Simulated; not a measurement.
# Sr: response to strain

Aim: deform Sr (zz strain of +2 %) and compute stress, forces and field gradients with LAPW, PAW and all-electron datasets made for the crystal.

Method: DFT LDA, scalar-relativistic.

## 1. The system as given

It takes space group Fm-3m (No. 225, cubic). The conventional cell has a = 6.085 Å, b = 6.085 Å, c = 6.085 Å, α = 90.00°, β = 90.00°, γ = 90.00°. Sr (site symmetry m-3m) has 12 Sr at 4.30 Å as nearest neighbours.

Coordinates:

```
CELL_PARAMETERS angstrom
0.00000 3.04235 3.04235
3.04235 0.00000 3.04235
3.04235 3.04235 0.00000
ATOMIC_POSITIONS crystal
Sr 0.00000 0.00000 0.00000
```

## 2. The deformed structure

Space group Fm-3m before, I4/mmm after.

## 3. All-electron LAPW

File input.yaml:

```yaml
crystal:
  lattice:
    - [0.0, 3.04235, 3.103197]
    - [3.04235, 0.0, 3.103197]
    - [3.04235, 3.04235, 0.0]
  atoms:
    - { symbol: Sr, position: [0.0, 0.0, 0.0] }
kpoints:
  mp_grid: { grid: [10, 10, 10] }
  band_path:
    path:
      - [0.0, 0.0, 0.0]
      - [0.0, 0.5, 0.5]
      - [0.25, 0.75, 0.5]
      - [0.0, 0.5, 0.0]
      - [0.0, 0.0, 0.0]
      - [0.5, 0.5, 0.0]
      - [0.3701460977, 0.6298539023, 0.0]
      - [-0.3701460977, 0.3701460977, 0.0]
      - [0.0, 0.0, 0.0]
    npoints: 5
scf:
  occupations: { method: fermi_dirac, width: 0.08 }
hamiltonian:
  xc: lda
  pseudopotentials: { kind: all_electron, lapw: { basis_error: 0.0005 } }
output:
  forces: true
  stress: true
  eigenvalues: true
```

Launch:

```sh
> dft run input.yaml --threads 1 --pin off --max-ram 3072MiB --backend cpu --events-out ev --progress --plain --runs-dir out
```

Log, shortened:

```text
LAPW: plane waves up to 4.486 Å⁻¹, error target 5.0e-4 eV per atom; small_component_spin mean_spin; Sr in spheres of 2.151 Å, 20 of its electrons in bands, Dirac shells []
[...]
Pseudopotentials: kind: all_electron
Pseudopotential: Sr, LAPW, valence charge 20, Koelling and Harmon's equation, gaussian nucleus
Functional definition: SPW92
[...]
Crystal: 1 atoms, lattice volume = 57.446 Å³
Basis set: ecut = 76.6634068236228 eV, 81 PW (Γ), exchange–correlation at level 2
Bands: 14, of which v1, the nominal top of the filled ones, is band 10 counted from 1 (9 counted from 0)
Symmetry: 16 space group operations
Space group: I4/mmm (ITA 139), of the structure as read, at distance tolerance 3.9e-5 Å
k-points: 102 of 1000
[...]
SCF iter   1: F=—  HF=-86419.282695 eV  |F-HF|=—  |Δ(HF+E_count)|=         —  Δρ=2.73e-3  dr2=9.32e-3  ethr=4.66e-5  ⟨swp⟩=3.6  Hψ=9481  notcnv=0
[...]
SCF iter   7: F=-86419.286366 eV  HF=-86419.286366 eV  |F-HF|=6.69e-10  |Δ(HF+E_count)|=   2.74e-7  Δρ=8.19e-6  dr2=7.19e-8  ethr=9.00e-9  ⟨swp⟩=2.3  Hψ=4508  notcnv=0
[...]
NSCF: frozen V_eff on 41 k-points
SCF converged after 7 iterations
Free energy (F): -86419.286366 eV
[...]
E sigma→0 (E₀):  -86419.272168 eV
Entropy (-TS):   -0.028397 eV (-28.397 meV/atom)
Fermi energy:    5.429184 eV
[...]
--- Forces (eV/Å), atoms counted from 1 ---
  atom   1  Sr     0.00000000     0.00000000    -0.00000000
[...]
--- Stress (GPa, compression-positive) ---
       -1.671617       0.000000       0.000000
        0.000000      -1.671617      -0.000000
        0.000000      -0.000000      -1.780755
  P = ⅓ Tr σ = -1.7080 GPa (-17.080 kbar)
--- Band table (eV; the first three rows and the last of 102) ---
  k-point 0: bands = ["-118.4043", "-118.4043", "-118.4043", "-118.4033", "-118.4031", "-31.1859", "-13.1024", "-13.1010", "-13.1010", "1.8274", "7.5669", "7.6703", "7.6703", "8.9371"]
[...]
```

Run time: 5.6 s. Hardware: 1 thread of Intel Xeon Platinum 8488C (Sapphire Rapids), shared host; peak memory 0.28 GiB.

In short: pressure -1.71 GPa; no gap.

## 4. Frozen-core PAW

File input.yaml:

```yaml
crystal:
  lattice:
    - [0.0, 3.04235, 3.103197]
    - [3.04235, 0.0, 3.103197]
    - [3.04235, 3.04235, 0.0]
  atoms:
    - { symbol: Sr, position: [0.0, 0.0, 0.0] }
kpoints:
  mp_grid: { grid: [10, 10, 10] }
scf:
  occupations: { method: fermi_dirac, width: 0.08 }
hamiltonian:
  xc: lda
  pseudopotentials: { kind: paw }
output:
  forces: true
  stress: true
  eigenvalues: true
  efg: { contact_densities: true }
```

Launch:

```sh
> dft run input.yaml --threads 1 --pin off --max-ram 3072MiB --backend cpu --events-out ev --progress --plain --runs-dir out
```

Log, shortened:

```text
Sr: output.efg is read without spin–orbit coupling, which moves field gradients at and beside such atoms by some per cent and up to a factor of two; PAW files take it under magnetization.noncollinear and magnetization.spin_orbit
[...]
Pseudopotentials: kind: paw
Pseudopotential: Sr, paw, valence charge 10, recommended cutoff 420 eV (normal)
[... 1 set-up line as earlier in the session ...]
[...]
Crystal: 1 atoms, lattice volume = 57.446 Å³
Basis set: ecut = 420 eV, 1107 PW (Γ)
Bands: 9, of which v1, the nominal top of the filled ones, is band 5 counted from 1 (4 counted from 0)
[... 2 set-up lines as earlier in the session ...]
k-points: 102 of 1000
[...]
SCF iter   1: F=—  HF=-3444.275463 eV  |F-HF|=—  |Δ(HF+E_count)|=         —  Δρ=3.24e-3  dr2=1.98e-3  ethr=1.77e-3  ⟨swp⟩=6.5  Hψ=8006  notcnv=0
[...]
SCF converged after 6 iterations
Free energy (F): -3444.275798 eV
[...]
E sigma→0 (E₀):  -3444.261597 eV
Entropy (-TS):   -0.028400 eV (-28.400 meV/atom)
Fermi energy:    4.570873 eV
[...]
--- Forces (eV/Å), atoms counted from 1 ---
  atom   1  Sr     0.00000000     0.00000000    -0.00000000
[...]
--- Stress (GPa, compression-positive) ---
       -1.671596       0.000000       0.000000
        0.000000      -1.671596       0.000000
        0.000000       0.000000      -1.780772
  P = ⅓ Tr σ = -1.7080 GPa (-17.080 kbar)
--- PAW observables at the nuclei: V_zz in 10²¹ V/m², potentials from the cell's mean, atoms counted from 1 ---
  atom   1  Sr V_zz =    -0.042014   η = 0.0000   by run symmetry: allowed
            electrostatic potential = -5503.471911 V   contact ρ = 399289.320038 e/Å³
--- Band table (eV; the first three rows and the last of 102) ---
  k-point 0: bands = ["-32.0478", "-13.9625", "-13.9610", "-13.9610", "0.9690", "6.7089", "6.8123", "6.8123", "8.0791"]
[...]
```

It took 2.7 s on 1 thread of Intel Xeon Platinum 8488C (Sapphire Rapids), shared host; peak memory 0.38 GiB.

This run gives: pressure -1.71 GPa; no gap; Vzz Sr -0.04 (η = 0.00) (10²¹ V/m²).

## 5. All-electron PAW on datasets made for the crystal

input.yaml, as its differences from that of step 4:

```diff
@@ -13,3 +13,3 @@
   xc: lda
-  pseudopotentials: { kind: paw }
+  pseudopotentials: { kind: all_electron, datasets: crystal }
 output:
```

Launch:

```sh
> dft run input.yaml --threads 1 --pin off --max-ram 3072MiB --backend cpu --events-out ev --progress --plain --runs-dir out
```

Log, shortened:

```text
[...]
Sr: output.efg is read without spin–orbit coupling, which moves field gradients at and beside such atoms by some per cent and up to a factor of two; PAW files take it under magnetization.noncollinear and magnetization.spin_orbit
[...]
[... 1 set-up line as earlier in the session ...]
Pseudopotential: Sr, paw, valence charge 10, recommended cutoff 200 eV (normal), Koelling and Harmon's equation, gaussian nucleus
[... 1 set-up line as earlier in the session ...]
[...]
Crystal: 1 atoms, lattice volume = 57.446 Å³
Basis set: ecut = 200 eV, 347 PW (Γ)
Bands: 9, of which v1, the nominal top of the filled ones, is band 5 counted from 1 (4 counted from 0)
[... 2 set-up lines as earlier in the session ...]
k-points: 102 of 1000
[...]
In the spheres:  the bands' charges fall short by 2.7e-6 e at most (sound up to 1e-3)
Fermi energy:    5.429107 eV
[...]
  The terms above E_closure are by the made datasets' own strengths, without shells solved beside the bands.
--- Forces (eV/Å), atoms counted from 1 ---
  atom   1  Sr    -0.00000000     0.00000000     0.00000000
[...]
--- Stress (GPa, compression-positive) ---
       -1.671966       0.000000       0.000000
        0.000000      -1.671966       0.000000
        0.000000       0.000000      -1.781128
  P = ⅓ Tr σ = -1.7084 GPa (-17.084 kbar)
--- PAW observables at the nuclei: V_zz in 10²¹ V/m², potentials from the cell's mean, atoms counted from 1 ---
  atom   1  Sr V_zz =    -0.042253   η = 0.0000   by run symmetry: allowed
            electrostatic potential = -5499.375973 V   contact ρ = 399351.564893 e/Å³
--- Band table (eV; the first three rows and the last of 102) ---
  k-point 0: bands = ["-31.1864", "-13.1028", "-13.1014", "-13.1014", "1.8274", "7.5666", "7.6700", "7.6700"]
[...]
```

It took 4.5 s on 1 thread of Intel Xeon Platinum 8488C (Sapphire Rapids), shared host; peak memory 0.38 GiB.

Result: pressure -1.71 GPa; no gap; Vzz Sr -0.04 (η = 0.00) (10²¹ V/m²).

## 6. Stress and forces compared

Stress (GPa, compression positive):

```
          method     xx     yy     zz    yz    xz    xy
            LAPW  -1.67  -1.67  -1.78  0.00  0.00  0.00
             PAW  -1.67  -1.67  -1.78  0.00  0.00  0.00
crystal datasets  -1.67  -1.67  -1.78  0.00  0.00  0.00
```

| method | pressure (GPa) | Vzz Sr (10²¹ V/m²) | SCF cycles, all passes |
| --- | --- | --- | --- |
| LAPW | -1.71 | – | 7 |
| PAW | -1.71 | -0.04 | 6 |
| crystal datasets | -1.71 | -0.04 | 7 |

## 7. Results

```
                                 quantity                                              value
                                 pressure  LAPW -1.71, PAW -1.71, crystal datasets -1.71 GPa
largest shear or deviatoric stress (LAPW)                                           0.07 GPa
```

In words: The largest part of the stress beyond the pressure is 0.07 GPa in size, in the zz component. No run of the undeformed cell stands beside it, so the pressure holds what the given cell had before the change. PAW: stress within 0.01 GPa of LAPW. Crystal datasets: stress within 0.01 GPa of LAPW.
